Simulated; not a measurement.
# YTe: S on the Te sites, part 3 of 4

A solid solution between YTe and its S analogue is modelled by ordered cells of 6 atoms. Wanted: mixing energy, departure from Vegard's rule, gap.

DFT PBEsol, scalar-relativistic, plane waves, PAW.

### Step 13. 1 of 3 sites taken by S (atoms 4)

The input, input.yaml:

```yaml
crystal:
  lattice:
    - [0.0, 2.9363478618, -2.9363478618]
    - [5.8726957235, 0.0, 0.0]
    - [-2.9363478618, -5.8726957235, -2.9363478618]
  atoms:
    - { symbol: "Y", position: [0.0, 0.0, 0.0] }
    - { symbol: "Y", position: [0.3333333333, 0.3333333333, 0.6666666667] }
    - { symbol: "Y", position: [0.6666666667, 0.6666666667, 0.3333333333] }
    - { symbol: S, position: [0.0, 0.5, 0.0] }
    - { symbol: Te, position: [0.3333333333, 0.8333333333, 0.6666666667] }
    - { symbol: Te, position: [0.6666666667, 0.1666666667, 0.3333333333] }
basis:
  ecutwfc: 420
kpoints:
  mp_grid: { grid: [10, 10, 10] }
hamiltonian:
  xc: pbesol
scf:
  occupations: { method: gaussian, width: 0.1 }
output:
  forces: true
  stress: true
  eigenvalues: true
  write_density: true
  write_potential: true
  elf: true
  volumetric_format: npy
relax:
  adjacent_minimum: "off"
  f_tol: 0.015
  max_steps: 60
  cell: { stress_tol: 0.15 }
```

Started as:

```sh
dft run input.yaml --threads 1 --pin off --max-ram 2560MiB --backend cpu --events-out ev --progress --plain --runs-dir out
```

Log:

```text
Warning: RAYON_NUM_THREADS=1 ignored (pool sized by the plan → 1); use --threads N
Engine: dft, x86_64-unknown-linux-gnu
Pseudopotentials: kind: paw
Pseudopotential: Y, paw, valence charge 11, recommended cutoff 420 eV (normal), Y.paw
Pseudopotential: S, paw, valence charge 6, recommended cutoff 420 eV (normal), S.paw
Pseudopotential: Te, paw, valence charge 16, recommended cutoff 420 eV (normal), Te.paw
Functional definition: PBEsol
  exchange = pbesol_x
  correlation = pbesol_c
Crystal: 6 atoms, lattice volume = 151.906 Å³
Basis set: ecut = 420 eV, 2927 PW (Γ), exchange–correlation on 60×80×100 points (8 copies of the dense FFT grid, shifted against one another)
Bands: 43, of which v1, the nominal top of the filled ones, is band 36 counted from 1 (35 counted from 0)
Symmetry: 8 space group operations
Space group: Immm (ITA 71), of the structure as read, at distance tolerance 5.3e-5 Å
k-points: 171 of 1000
Non-local potential: Y, projectors of the file, l = 0: 3, l = 1: 2, l = 2: 2, l = 3: 1
Non-local potential: S, projectors of the file, l = 0: 2, l = 1: 2, l = 2: 2
Non-local potential: Te, projectors of the file, l = 0: 2, l = 1: 2, l = 2: 2, l = 3: 2
PAW form: soft (Blöchl's): semilocal exchange-correlation on the pseudo side does not see the compensation charge
PAW frozen core: Y, regenerated for the run's functional, and the local potential with it (the file was generated under x = pbe(κ = 0.804, μ = 0.2195149727645171), c = pbe(β = 0.06672455060314922))
PAW frozen core: S, regenerated for the run's functional, and the local potential with it (the file was generated under x = pbe(κ = 0.804, μ = 0.2195149727645171), c = pbe(β = 0.06672455060314922))
PAW frozen core: Te, regenerated for the run's functional, and the local potential with it (the file was generated under x = pbe(κ = 0.804, μ = 0.2195149727645171), c = pbe(β = 0.06672455060314922))
PAW one-centre angular grid: Y, 590 points (default); XC on 64 Gauss nodes
PAW one-centre angular grid: S, 110 points (default); XC on 64 Gauss nodes
PAW one-centre angular grid: Te, 590 points (default); XC on 64 Gauss nodes
Initial density: superposition of atomic densities (neutral atoms: chi_scale 0, normalization atom), corrected by the library's trained network
Initial wavefunctions: pseudopotential atomic-orbital guess
Functional: x = pbesol(κ = 0.804, μ = 0.12345679012345678), c = pbesol(β = 0.046)
SCF iter   1: F=—  HF=-26082.184633 eV  |F-HF|=—  |Δ(HF+E_count)|=         —  Δρ=3.57e-3  dr2=2.90e-2  ethr=1.77e-3  ⟨swp⟩=6.4  Hψ=30641  notcnv=0
preconditioner: auto → Kerker (q_TF=auto, 2.403 Å⁻¹)  [metal: Δε(μ)=0.003 eV  Ē_g=7.456 eV  σ=0.100 eV  W_gap=0.02  n_scr=38 (ndim 8)  ℏωp=15.7 eV  f_vac=0.000  D(μ)=3.15/eV (n_scr^D=18)]
SCF iter   2: F=—  HF=-26082.177816 eV  |F-HF|=—  |Δ(HF+E_count)|=   6.82e-3  Δρ=1.90e-3  dr2=8.41e-3  ethr=4.09e-5  ⟨swp⟩=2.1  Hψ=11014  notcnv=0  defer=19
SCF iter   3: F=—  HF=-26082.175714 eV  |F-HF|=—  |Δ(HF+E_count)|=   2.10e-3  Δρ=4.24e-4  dr2=4.81e-4  ethr=1.18e-5  ⟨swp⟩=2.0  Hψ=9326  notcnv=0  defer=19
SCF iter   4: F=—  HF=-26082.175621 eV  |F-HF|=—  |Δ(HF+E_count)|=   9.27e-5  Δρ=1.00e-4  dr2=2.91e-5  ethr=6.77e-7  ⟨swp⟩=2.1  Hψ=9709  notcnv=0  defer=19
SCF iter   5: F=—  HF=-26082.175621 eV  |F-HF|=—  |Δ(HF+E_count)|=   5.54e-7  Δρ=2.58e-5  dr2=2.59e-6  ethr=4.10e-8  ⟨swp⟩=2.0  Hψ=9841  notcnv=0  defer=19
SCF iter   6: F=—  HF=-26082.175620 eV  |F-HF|=—  |Δ(HF+E_count)|=   3.04e-7  Δρ=6.70e-6  dr2=2.36e-7  ethr=3.65e-9  ⟨swp⟩=2.0  Hψ=9994  notcnv=0  defer=19
SCF iter   7: F=-26082.175620 eV  HF=-26082.175620 eV  |F-HF|=2.55e-8  |Δ(HF+E_count)|=   7.88e-8  Δρ=3.08e-6  dr2=3.65e-8  ethr=1.41e-10  ⟨swp⟩=15.3  Hψ=55184  notcnv=0
SCF 1 converged in 7 iterations: F = -26082.175620 eV  dr2 = 3.65e-8
relax step   1: F+E_penalty+E_count = -26082.17562026 eV  Δ(F+E_penalty+E_count) = +0.000e0 eV  max|allowed force component| = 8.087e-1 eV/Å  Δτ_max = 0.0000 Å  P = +1.502 GPa  Ω = 151.906 Å³  (7 SCF iters, dr2 threshold 1.00e-7 eV, accepted)
[... 15 lines left out ...]
relax step   2: F+E_penalty+E_count = -26082.56192785 eV  Δ(F+E_penalty+E_count) = -3.863e-1 eV  max|allowed force component| = 5.270e-1 eV/Å  Δτ_max = 0.1995 Å  P = -1.259 GPa  Ω = 155.648 Å³  energy of the carried Pulay correction = -3.157e-4 eV  (7 SCF iters, dr2 threshold 6.00e-7 eV, accepted)
[... 24 lines left out ...]
relax step   4: F+E_penalty+E_count = -26082.81446755 eV  Δ(F+E_penalty+E_count) = -4.139e-2 eV  max|allowed force component| = 7.772e-2 eV/Å  Δτ_max = 0.0205 Å  P = -0.260 GPa  Ω = 153.448 Å³  energy of the carried Pulay correction = -1.310e-4 eV  (6 SCF iters, dr2 threshold 6.00e-7 eV, accepted)
[... 22 lines left out ...]
relax step   6: F+E_penalty+E_count = -26082.82304324 eV  Δ(F+E_penalty+E_count) = -5.673e-4 eV  max|allowed force component| = 9.065e-3 eV/Å  Δτ_max = 0.0083 Å  P = +0.047 GPa  Ω = 152.952 Å³  energy of the carried Pulay correction = -8.900e-5 eV  (6 SCF iters, dr2 threshold 8.27e-8 eV, accepted)
[... 9 lines left out ...]
relax step   7: F+E_penalty+E_count = -26082.82314073 eV  Δ(F+E_penalty+E_count) = -9.748e-5 eV  max|allowed force component| = 9.059e-3 eV/Å  Δτ_max = 0.0000 Å  P = +0.046 GPa  Ω = 152.952 Å³  stress off target by 8.49e-2 GPa  SCF on the basis re-selected at this cell (its energy is not comparable with the rows above)  (4 SCF iters)
[... 1 line left out ...]
SCF converged after 4 iterations
Free energy (F): -26082.823141 eV
Harris-Foulkes:  -26082.823141 eV  (|F-HF|=1.75e-10)
Internal energy: -26082.806417 eV  (E = F + TS)
E sigma→0 (E₀):  -26082.814779 eV
Entropy (-TS):   -0.016724 eV (-2.787 meV/atom)
Fermi energy:    12.161702 eV
--- Per-component energies (eV) ---
  E_band       = -723.461668
  E_kinetic    = 1395.429801
  E_local      = -4119.488503  (includes V_loc(G=0)·N_el)
  E_nonlocal   = -431.922286
  E_hartree    = 2132.315881
  E_xc         = -865.154758
  E_vxc        = -900.006408  (∫ρ·V_xc dr)
  E_paw        = -18075.793038  (= ΣΔE_a)
  E_vpaw       = -932.105493  (= ΣTr[D̂ρ^β])
  E_aug_tail   = -0.000350  (compensation charges beyond the density's cutoff)
  E_ewald      = -6119.451063
  E_core_change = 1.257898  (= ΣΔE_core)
  E_smearing   = -0.016724  (= −TS)
  E_closure    = -0.000000  (closes the sum)
  Σ components = -26082.823141   (vs F -26082.823141, Δ=0.00e0)
--- Forces (eV/Å), atoms counted from 1 ---
  atom   1  Y      0.00000000     0.00000000     0.00000000
  atom   2  Y     -0.00000000    -0.00684847    -0.00684847
  atom   3  Y      0.00000000     0.00684847     0.00684847
  atom   4  S      0.00000000     0.00000000     0.00000000
  atom   5  Te     0.00000000     0.00905944     0.00905944
  atom   6  Te    -0.00000000    -0.00905944    -0.00905944
  max |Σ_I F_I| component: 1.73e-18 eV/Å
--- Stress (GPa, compression-positive) ---
        0.084931      -0.000000      -0.000000
       -0.000000       0.027074      -0.005110
       -0.000000      -0.005110       0.027074
  P = ⅓ Tr σ = 0.0464 GPa (0.464 kbar)
--- Band table (eV; the first three rows and the last of 171) ---
[... 4 lines left out ...]
--- Relaxed structure (6 steps of the walk, 6 accepted, 1 SCFs on fresh bases) ---
  F+E_penalty+E_count = -26082.82314073 eV   max|allowed force component| = 9.059e-3 eV/Å   (the final SCF, on the basis selected at the relaxed cell)
  cell:  # Å, volume = 152.9516 Å³
    - [-2.8399656181788865e-18, 2.864401893277026, -2.8644018932445094]
    - [5.840669415629306, -1.6575597371854095e-11, -1.657559169192466e-11]
    - [-2.9203347078405995, -6.003370690257455, -3.1389687970485785]
  atoms:
    - { symbol: Y, position: [-1.0502682213854103e-18, -2.3795139391304787e-19, -4.759027878236557e-19] }
    - { symbol: Y, position: [0.3648162965014882, 0.36481629650148817, 0.7296325930029763] }
    - { symbol: Y, position: [0.6351837034985119, 0.6351837034985119, 0.27036740699702355] }
    - { symbol: S, position: [-1.0502682211898909e-18, 0.49999999999999994, -4.759027878402653e-19] }
    - { symbol: Te, position: [0.3219472852721589, 0.8219472852721587, 0.6438945705443173] }
    - { symbol: Te, position: [0.6780527147278412, 0.1780527147278413, 0.3561054294556825] }
```

Wall time 3.1 min (1 thread of AMD EPYC 9R45 (Zen 5), shared host); peak memory 1.1 GiB.

Relaxation path:

| step | energy from step 1 (eV/cell) | largest force component (eV/Å) | pressure (GPa) | volume (Å³) |
| --- | --- | --- | --- | --- |
| 1 | 0.0000 | 0.8087 | 1.50 | 151.91 |
| 2 | -0.3863 | 0.5270 | -1.26 | 155.65 |
| 3 | -0.5975 | 0.1820 | 1.00 | 151.48 |
| 4 | -0.6388 | 0.0777 | -0.26 | 153.45 |
| 5 | -0.6469 | 0.0315 | -0.07 | 153.23 |
| 6 | -0.6474 | 0.0091 | 0.05 | 152.95 |
| 7 | -0.6475 | 0.0091 | 0.05 | 152.95 |

Step 1 is the start. Step 7 repeats the geometry before it on a plane-wave basis chosen anew for that cell, so its energy need not be comparable with the rows above.

Lengths and angles in the start's conventional setting:

|  | before | after | change |
| --- | --- | --- | --- |
| a (Å) | 4.153 | 4.051 | -2.5 % |
| b (Å) | 5.873 | 5.841 | -0.5 % |
| c (Å) | 12.458 | 12.929 | +3.8 % |
| volume (Å³/atom) | 25.32 | 25.49 | +0.7 % |
| shortest distance (Å) | 2.936 | 2.675 | -8.9 % |
| space group (0.01 Å) | Immm | Immm | same |

Forces and stress were held to the start's 8 operations: a distortion of lower symmetry was not tested.

The maps below are laid out on this run's own conventional cell (a, b, c = 4.051, 5.841, 12.929 Å).

Density in a lattice plane of the grid's cell (edges 4.05 and 12.93 Å, at 0.000 of the third edge), which holds Y and S and Te.

Ten even steps from ' ' (-0.04 e/Å³) to '@' (12.80 e/Å³):
```
....          ..
                
      ::%%::    
      --@@--    
                
                
::::          ::
::..          ..
                
                
                
::..          ..
::::          ::
                
                
      --@@--    
      ::%%::    
                
....          ..
::::          ::
```
Columns run along the first of these edges and rows up along the second, over one cell in 8 and 20 even steps from the bottom left corner. Atoms in the plane (fractional): Y at (0.00, 0.00), Y at (1.00, 0.64), Y at (0.00, 0.36), S at (0.50, 0.50), Te at (0.50, 0.18), Te at (0.50, 0.82).

ELF in the same plane.

Ten even steps from '0' (0.01) to '9' (0.84):
```
98135318
11676761
15620265
16620266
02776772
96146416
59502159
99247429
31599951
24970794
31599951
99247429
59512059
96146416
02776772
16620266
15620265
11676761
98135318
39501059
```
Columns run along the first of these edges and rows up along the second, over one cell in 8 and 20 even steps from the bottom left corner. Atoms in the plane (fractional): Y at (0.00, 0.00), Y at (1.00, 0.64), Y at (0.00, 0.36), S at (0.50, 0.50), Te at (0.50, 0.18), Te at (0.50, 0.82).

Both are smooth fields of the valence electrons: close to the nuclei they are not physical.

Maxima of ELF outside the ion cores: 0.86 in the shell around S, 0.8 Å from S; 0.71 on the Te–Y line, 1.3 Å from Te; 0.70 beside Te, off the lines to its neighbours, 1.4 Å from Te.

### Step 14. Changed: mp_grid.grid [15, 15, 15], occupations.method cold, occupations.width 0.005

The input, input.yaml:

```yaml
crystal:
  lattice:
    - [0.0, 2.8644018933, -2.8644018932]
    - [5.8406694156, 0.0, 0.0]
    - [-2.9203347078, -6.0033706903, -3.138968797]
  atoms:
    - { symbol: "Y", position: [0.0, 0.0, 0.0] }
    - { symbol: "Y", position: [0.3648162965, 0.3648162965, 0.729632593] }
    - { symbol: "Y", position: [0.6351837035, 0.6351837035, 0.270367407] }
    - { symbol: S, position: [0.0, 0.5, 0.0] }
    - { symbol: Te, position: [0.3219472853, 0.8219472853, 0.6438945705] }
    - { symbol: Te, position: [0.6780527147, 0.1780527147, 0.3561054295] }
basis:
  ecutwfc: 420
kpoints:
  mp_grid: { grid: [15, 15, 15] }
hamiltonian:
  xc: pbesol
scf:
  occupations: { method: cold, width: 0.005 }
output:
  forces: true
  eigenvalues: true
  stress: true
```

Started as:

```sh
dft run input.yaml --threads 1 --pin off --max-ram 2560MiB --backend cpu --events-out ev --progress --plain --runs-dir out
```

Log (excerpt; [...] marks lines left out):

```text
Warning: RAYON_NUM_THREADS=1 ignored (pool sized by the plan → 1); use --threads N
[...]
[... 5 set-up lines as earlier in the session ...]
[...]
Crystal: 6 atoms, lattice volume = 152.952 Å³
[...]
  atom   3  Y      0.00000000     0.00275707     0.00275707
  atom   4  S      0.00000000     0.00000000    -0.00000000
  atom   5  Te    -0.00000000     0.01614498     0.01614498
  atom   6  Te     0.00000000    -0.01614498    -0.01614498
[...]
--- Stress (GPa, compression-positive) ---
        0.104225      -0.000000      -0.000000
       -0.000000       0.018488      -0.013822
       -0.000000      -0.013822       0.018488
  P = ⅓ Tr σ = 0.0471 GPa (0.471 kbar)
--- Band table (eV; the first three rows and the last of 512) ---
[...]
```

Wall time 64 s (1 thread of AMD EPYC 9R45 (Zen 5), shared host); peak memory 2 GiB.

```tsv
run	ending	energy change	pressure (GPa)	gap (eV)	force (eV/Å)	cycles	time
step 13	converged	0	0.0	0.00	0.01	-	3.1 min
variant	converged	+0.8 meV/atom (σ→0)	0.0	0.00	0.02	7	64 s
```

Changing the k-point mesh and smearing moves the energy by +0.8 meV/atom (σ→0 values). More than one kind of setting changed, and this run alone doesn't tell their shares apart.

### Step 15. x = 0.667: S on atoms 4 6

The input, input.yaml:

```yaml
crystal:
  lattice:
    - [0.0, 2.8329000515, -2.8329000515]
    - [5.6658001031, 0.0, 0.0]
    - [-2.8329000515, -5.6658001031, -2.8329000515]
  atoms:
    - { symbol: "Y", position: [0.0, 0.0, 0.0] }
    - { symbol: "Y", position: [0.3333333333, 0.3333333333, 0.6666666667] }
    - { symbol: "Y", position: [0.6666666667, 0.6666666667, 0.3333333333] }
    - { symbol: S, position: [0.0, 0.5, 0.0] }
    - { symbol: Te, position: [0.3333333333, 0.8333333333, 0.6666666667] }
    - { symbol: S, position: [0.6666666667, 0.1666666667, 0.3333333333] }
basis:
  ecutwfc: 420
kpoints:
  mp_grid: { grid: [10, 10, 10] }
hamiltonian:
  xc: pbesol
scf:
  occupations: { method: gaussian, width: 0.1 }
output:
  forces: true
  stress: true
  eigenvalues: true
relax:
  adjacent_minimum: "off"
  f_tol: 0.015
  max_steps: 60
  cell: { stress_tol: 0.15 }
```

Started as:

```sh
dft run input.yaml --threads 1 --pin off --max-ram 2560MiB --backend cpu --events-out ev --progress --plain --runs-dir out
```

Log:

```text
Warning: RAYON_NUM_THREADS=1 ignored (pool sized by the plan → 1); use --threads N
[... 8 set-up lines as earlier in the session ...]
Crystal: 6 atoms, lattice volume = 136.410 Å³
Basis set: ecut = 420 eV, 2679 PW (Γ), exchange–correlation on 54×80×96 points (8 copies of the dense FFT grid, shifted against one another)
Bands: 37, of which v1, the nominal top of the filled ones, is band 31 counted from 1 (30 counted from 0)
[... 1 set-up line as earlier in the session ...]
Space group: Immm (ITA 71), of the structure as read, at distance tolerance 5.1e-5 Å
k-points: 171 of 1000
[... 13 set-up lines as earlier in the session ...]
SCF iter   1: F=—  HF=-20066.970844 eV  |F-HF|=—  |Δ(HF+E_count)|=         —  Δρ=4.06e-3  dr2=3.55e-2  ethr=1.77e-3  ⟨swp⟩=6.5  Hψ=27302  notcnv=0
preconditioner: auto → Kerker (q_TF=auto, 2.386 Å⁻¹)  [metal: Δε(μ)=0.003 eV  Ē_g=7.821 eV  σ=0.100 eV  W_gap=0.02  n_scr=34 (ndim 8)  ℏωp=16.5 eV  f_vac=0.000  D(μ)=2.96/eV (n_scr^D=18)]
SCF iter   2: F=—  HF=-20066.960180 eV  |F-HF|=—  |Δ(HF+E_count)|=   1.07e-2  Δρ=2.06e-3  dr2=9.39e-3  ethr=5.82e-5  ⟨swp⟩=2.0  Hψ=10310  notcnv=0  defer=20
SCF iter   3: F=—  HF=-20066.957727 eV  |F-HF|=—  |Δ(HF+E_count)|=   2.45e-3  Δρ=4.32e-4  dr2=4.37e-4  ethr=1.54e-5  ⟨swp⟩=2.0  Hψ=8392  notcnv=0  defer=20
SCF iter   4: F=—  HF=-20066.957639 eV  |F-HF|=—  |Δ(HF+E_count)|=   8.88e-5  Δρ=1.16e-4  dr2=2.64e-5  ethr=7.16e-7  ⟨swp⟩=2.4  Hψ=10759  notcnv=0  defer=20
SCF iter   5: F=—  HF=-20066.957649 eV  |F-HF|=—  |Δ(HF+E_count)|=   1.00e-5  Δρ=5.26e-5  dr2=6.72e-6  ethr=4.34e-8  ⟨swp⟩=2.0  Hψ=10472  notcnv=0  defer=20
SCF iter   6: F=—  HF=-20066.957648 eV  |F-HF|=—  |Δ(HF+E_count)|=   8.97e-7  Δρ=1.30e-5  dr2=4.44e-7  ethr=1.10e-8  ⟨swp⟩=2.6  Hψ=8691  notcnv=0  defer=20
SCF iter   7: F=-20066.957648 eV  HF=-20066.957648 eV  |F-HF|=2.90e-8  |Δ(HF+E_count)|=   4.19e-8  Δρ=2.92e-6  dr2=4.24e-8  ethr=1.64e-10  ⟨swp⟩=10.6  Hψ=29661  notcnv=0
SCF 1 converged in 7 iterations: F = -20066.957648 eV  dr2 = 4.24e-8
relax step   1: F+E_penalty+E_count = -20066.95764755 eV  Δ(F+E_penalty+E_count) = +0.000e0 eV  max|allowed force component| = 1.151e0 eV/Å  Δτ_max = 0.0000 Å  P = +1.950 GPa  Ω = 136.410 Å³  (7 SCF iters, dr2 threshold 1.00e-7 eV, accepted)
[... 15 lines left out ...]
relax step   2: F+E_penalty+E_count = -20067.36235283 eV  Δ(F+E_penalty+E_count) = -4.047e-1 eV  max|allowed force component| = 3.078e-1 eV/Å  Δτ_max = 0.1950 Å  P = -1.008 GPa  Ω = 139.378 Å³  energy of the carried Pulay correction = -1.852e-4 eV  (7 SCF iters, dr2 threshold 6.00e-7 eV, accepted)
[... 27 lines left out ...]
relax step   4: F+E_penalty+E_count = -20067.42459061 eV  Δ(F+E_penalty+E_count) = -6.224e-2 eV  max|allowed force component| = 5.274e-2 eV/Å  Δτ_max = 0.0667 Å  P = -0.222 GPa  Ω = 138.096 Å³  energy of the carried Pulay correction = -1.057e-4 eV  (9 SCF iters, accepted)
[... 21 lines left out ...]
relax step   6: F+E_penalty+E_count = -20067.42708759 eV  Δ(F+E_penalty+E_count) = -8.228e-5 eV  max|allowed force component| = 1.245e-2 eV/Å  Δτ_max = 0.0000 Å  P = +0.065 GPa  Ω = 137.678 Å³  stress off target by 9.08e-2 GPa  SCF on the basis re-selected at this cell (its energy is not comparable with the rows above)  (5 SCF iters)
[... 1 line left out ...]
SCF converged after 5 iterations
Free energy (F): -20067.427088 eV
Harris-Foulkes:  -20067.427088 eV  (|F-HF|=2.91e-11)
Internal energy: -20067.410086 eV  (E = F + TS)
E sigma→0 (E₀):  -20067.418587 eV
Entropy (-TS):   -0.017002 eV (-2.834 meV/atom)
Fermi energy:    12.401740 eV
--- Per-component energies (eV) ---
  E_band       = -473.492033
  E_kinetic    = 1322.538723
  E_local      = -3041.335192  (includes V_loc(G=0)·N_el)
  E_nonlocal   = -96.386989
  E_hartree    = 1390.676134
  E_xc         = -838.687504
  E_vxc        = -884.209811  (∫ρ·V_xc dr)
  E_paw        = -14074.449473  (= ΣΔE_a)
  E_vpaw       = -555.451048  (= ΣTr[D̂ρ^β])
  E_aug_tail   = -0.000176  (compensation charges beyond the density's cutoff)
  E_ewald      = -4730.710640
  E_core_change = 0.945032  (= ΣΔE_core)
  E_smearing   = -0.017002  (= −TS)
  E_closure    = 0.000000  (closes the sum)
  Σ components = -20067.427088   (vs F -20067.427088, Δ=0.00e0)
--- Forces (eV/Å), atoms counted from 1 ---
  atom   1  Y     -0.00000000     0.01244839     0.01244839
  atom   2  Y     -0.00000000     0.00000000     0.00000000
  atom   3  Y      0.00000000    -0.01244839    -0.01244839
  atom   4  S      0.00000000    -0.00767123    -0.00767123
  atom   5  Te     0.00000000     0.00000000     0.00000000
  atom   6  S     -0.00000000     0.00767123     0.00767123
  max |Σ_I F_I| component: 1.73e-18 eV/Å
--- Stress (GPa, compression-positive) ---
        0.016618      -0.000000      -0.000000
       -0.000000       0.089869       0.000919
       -0.000000       0.000919       0.089869
  P = ⅓ Tr σ = 0.0655 GPa (0.655 kbar)
--- Band table (eV; the first three rows and the last of 171) ---
[... 4 lines left out ...]
--- Relaxed structure (5 steps of the walk, 4 accepted, 1 SCFs on fresh bases) ---
  F+E_penalty+E_count = -20067.42708759 eV   max|allowed force component| = 1.245e-2 eV/Å   (the final SCF, on the basis selected at the relaxed cell)
  cell:  # Å, volume = 137.6777 Å³
    - [-3.7870700834060105e-18, 2.807034843730723, -2.807034843763752]
    - [5.733890015673194, 1.6866949096132057e-11, 1.686695667027015e-11]
    - [-2.866945007811435, -5.680490507136914, -2.8734556633393513]
  atoms:
    - { symbol: Y, position: [0.023110736917065937, 0.023110736917065958, 0.04622147383413188] }
    - { symbol: Y, position: [0.3333333333333333, 0.3333333333333334, 0.6666666666666667] }
    - { symbol: Y, position: [0.6435559297496007, 0.6435559297496009, 0.2871118594992015] }
    - { symbol: S, position: [-0.006768722455948276, 0.49323127754405166, -0.01353744491189655] }
    - { symbol: Te, position: [0.33333333333333337, 0.8333333333333335, 0.6666666666666667] }
    - { symbol: S, position: [0.673435389122615, 0.17343538912261497, 0.34687077824523] }
```

Run time: 2.2 min. Hardware: 1 thread of AMD EPYC 9R45 (Zen 5), shared host; peak memory 0.92 GiB.

Step by step:

```
step  E - E(step 1) (eV/cell)  largest force component (eV/Å)  pressure (GPa)  volume (Å³)
   1                   0.0000                          1.1514            1.95       136.41
   2                  -0.4047                          0.3078           -1.01       139.38
   3                  -0.3295                          0.3889            3.85       132.84
   4                  -0.4669                          0.0527           -0.22       138.10
   5                  -0.4694                          0.0124            0.07       137.68
   6                  -0.4694                          0.0124            0.07       137.68
```

Step 1 is the start. Step 6 repeats the geometry before it on a plane-wave basis chosen anew for that cell, so its energy need not be comparable with the rows above. Step 3 was tried and not accepted.

Lengths and angles in the start's conventional setting:

|  | before | after | change |
| --- | --- | --- | --- |
| a (Å) | 4.006 | 3.970 | -0.9 % |
| b (Å) | 5.666 | 5.734 | +1.2 % |
| c (Å) | 12.019 | 12.097 | +0.7 % |
| volume (Å³/atom) | 22.73 | 22.95 | +0.9 % |
| shortest distance (Å) | 2.833 | 2.692 | -5.0 % |
| space group (0.01 Å) | Immm | Immm | same |

Forces and stress were held to the start's 8 operations: a distortion of lower symmetry was not tested.

(Part 3 of 4 ends here.)
